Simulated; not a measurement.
**Ge2Sb2Te5: interstitial F**

Aim: put interstitial F into a supercell of Ge2Sb2Te5 (Cm host), relax it, and see where its spin, its levels and any extra charge sit.

Computed with an electronic-structure code (DFT PBE, scalar-relativistic, plane waves, PAW, unless a step's input says otherwise).

## 1. The structure to begin with

The structure is monoclinic, space group Cm (No. 8). The conventional cell has a = 13.678 Å, b = 6.132 Å, c = 9.672 Å, α = 90.00°, β = 134.93°, γ = 90.00°. Ge (site symmetry m) has 6 Te at 2.85 to 3.20 Å in its first shell of neighbours. Ge (site symmetry m) has 6 Te at 2.82 to 3.19 Å in its first shell of neighbours. Sb (site symmetry m) has 6 Te at 2.98 to 3.20 Å in its first shell of neighbours. Sb (site symmetry m) is surrounded by 6 Te at 2.95 to 3.19 Å. Te (site symmetry m) is surrounded by 3 Sb at 2.98 to 3.07 Å and 2 Ge at 3.05 to 3.20 Å. Te (site symmetry m) is surrounded by 2 Ge at 2.95 to 3.00 Å and 2 Sb at 3.02 to 3.06 Å. Te (site symmetry m) has 3 Ge at 2.82 to 3.07 Å and 2 Sb at 3.14 to 3.19 Å in its first shell of neighbours. Te (site symmetry m) is surrounded by 2 Sb at 2.95 to 3.20 Å and 3 Ge at 3.07 to 3.08 Å. Only part of the 9 independent sites is listed.

Structure file:

```cif
data_structure
_symmetry_space_group_name_H-M 'Cm'
_symmetry_Int_Tables_number 8
_cell_length_a 13.6783
_cell_length_b 6.1320
_cell_length_c 9.6722
_cell_angle_alpha 90.000
_cell_angle_beta 134.930
_cell_angle_gamma 90.000
_cell_volume 574.35
loop_
_atom_site_label
_atom_site_type_symbol
_atom_site_symmetry_multiplicity
_atom_site_Wyckoff_symbol
_atom_site_fract_x
_atom_site_fract_y
_atom_site_fract_z
_atom_site_occupancy
Ge1 Ge 2 a 0.99734 0.50000 0.01104 1
Ge2 Ge 2 a 0.78429 0.50000 0.18783 1
Sb1 Sb 2 a 0.11187 0.00000 0.41735 1
Sb2 Sb 2 a 0.90171 0.00000 0.58787 1
Te1 Te 2 a 0.89996 0.50000 0.59712 1
Te2 Te 2 a 0.20652 0.00000 0.80980 1
Te3 Te 2 a 0.50832 0.50000 0.00644 1
Te4 Te 2 a 0.79529 0.00000 0.19611 1
Te5 Te 2 a 0.09470 0.50000 0.38643 1
```

The runs take a perfect supercell of 36 atoms; the defect goes to fractional position (0.250, 0.917, 0.417).

## 2. The perfect supercell

Input file input.yaml:

```yaml
crystal:
  lattice:
    - [6.847295, 0.0, 6.847609]
    - [-6.830977, 6.132012, 6.847609]
    - [-6.830977, -6.132012, 6.847609]
  atoms:
    - { symbol: Ge, position: [0.497343, 0.756851, 0.756851] }
    - { symbol: Ge, position: [0.497343, 0.256851, 0.256851] }
    - { symbol: Ge, position: [0.997343, 0.756851, 0.256851] }
    - { symbol: Ge, position: [0.997343, 0.256851, 0.756851] }
    - { symbol: Ge, position: [0.284287, 0.951771, 0.951771] }
    - { symbol: Ge, position: [0.284287, 0.451771, 0.451771] }
    - { symbol: Ge, position: [0.784287, 0.951771, 0.451771] }
    - { symbol: Ge, position: [0.784287, 0.451771, 0.951771] }
    - { symbol: Sb, position: [0.11187, 0.152741, 0.152741] }
    - { symbol: Sb, position: [0.11187, 0.652741, 0.652741] }
    - { symbol: Sb, position: [0.61187, 0.152741, 0.652741] }
    - { symbol: Sb, position: [0.61187, 0.652741, 0.152741] }
    - { symbol: Sb, position: [0.401708, 0.343082, 0.843082] }
    - { symbol: Sb, position: [0.401708, 0.843082, 0.343082] }
    - { symbol: Sb, position: [0.901708, 0.343082, 0.343082] }
    - { symbol: Sb, position: [0.901708, 0.843082, 0.843082] }
    - { symbol: Te, position: [0.399959, 0.098579, 0.098579] }
    - { symbol: Te, position: [0.399959, 0.598579, 0.598579] }
    - { symbol: Te, position: [0.899959, 0.098579, 0.598579] }
    - { symbol: Te, position: [0.899959, 0.598579, 0.098579] }
    - { symbol: Te, position: [0.206519, 0.801642, 0.801642] }
    - { symbol: Te, position: [0.206519, 0.301642, 0.301642] }
    - { symbol: Te, position: [0.706519, 0.801642, 0.301642] }
    - { symbol: Te, position: [0.706519, 0.301642, 0.801642] }
    - { symbol: Te, position: [0.008324, 0.999056, 0.999056] }
    - { symbol: Te, position: [0.008324, 0.499056, 0.499056] }
    - { symbol: Te, position: [0.508324, 0.999056, 0.499056] }
    - { symbol: Te, position: [0.508324, 0.499056, 0.999056] }
    - { symbol: Te, position: [0.295288, 0.700412, 0.200412] }
    - { symbol: Te, position: [0.295288, 0.200412, 0.700412] }
    - { symbol: Te, position: [0.795288, 0.700412, 0.700412] }
    - { symbol: Te, position: [0.795288, 0.200412, 0.200412] }
    - { symbol: Te, position: [0.094702, 0.895866, 0.395866] }
    - { symbol: Te, position: [0.094702, 0.395866, 0.895866] }
    - { symbol: Te, position: [0.594702, 0.895866, 0.895866] }
    - { symbol: Te, position: [0.594702, 0.395866, 0.395866] }
basis:
  ecutwfc: 420
  fft_grid_basis: typed
kpoints:
  mp_grid: { grid: [1, 1, 1] }
hamiltonian:
  xc: pbe
  pseudopotentials: { kind: paw }
scf:
  occupations: { method: gaussian, width: 0.05 }
output:
  forces: true
  stress: false
  eigenvalues: true
  bader: false
  write_density: true
  volumetric_format: npy
```

Started as:

```bash
$ dft run input.yaml --threads 8 --pin off --max-ram 16384MiB --backend cpu --events-out ev --progress --plain --runs-dir out
```

The log of the run, shortened:

```text
Warning: RAYON_NUM_THREADS=8 ignored (pool sized by the plan → 8); use --threads N
[...]
Pseudopotentials: kind: paw
Pseudopotential: Ge, paw, valence charge 14, recommended cutoff 420 eV (normal), Ge.paw
Pseudopotential: Sb, paw, valence charge 15, recommended cutoff 420 eV (normal), Sb.paw
Pseudopotential: Te, paw, valence charge 16, recommended cutoff 420 eV (normal), Te.paw
Functional definition: PBE
[...]
Crystal: 36 atoms, lattice volume = 1148.691 Å³
Basis set: ecut = 420 eV, 22449 PW (Γ), exchange–correlation on 144×160×160 points (8 copies of the dense FFT grid, shifted against one another)
Bands: 332, of which v1, the nominal top of the filled ones, is band 276 counted from 1 (275 counted from 0)
[...]
SCF converged after 10 iterations
Free energy (F): -225834.754709 eV
[...]
E sigma→0 (E₀):  -225834.754664 eV
Entropy (-TS):   -0.000090 eV (-0.002 meV/atom)
Fermi energy:    8.173293 eV
[...]
--- Forces (eV/Å), atoms counted from 1 ---
  atom   1  Ge    -0.09860531    -0.00000000     0.44143433
  atom   2  Ge    -0.09860531    -0.00000000     0.44143433
  atom   3  Ge    -0.09860531    -0.00000000     0.44143433
  atom   4  Ge    -0.09860531    -0.00000000     0.44143433
  atom   5  Ge    -0.07472759    -0.00000000     0.08806465
  atom   6  Ge    -0.07472759    -0.00000000     0.08806465
  atom   7  Ge    -0.07472759    -0.00000000     0.08806465
  atom   8  Ge    -0.07472759    -0.00000000     0.08806465
[...]
--- Band table (eV) ---
[...]
```

It took 9.8 s on 8 threads of Arm Neoverse N1, shared host; peak memory 1.5 GiB.

(Continued in part 2 of 4.)
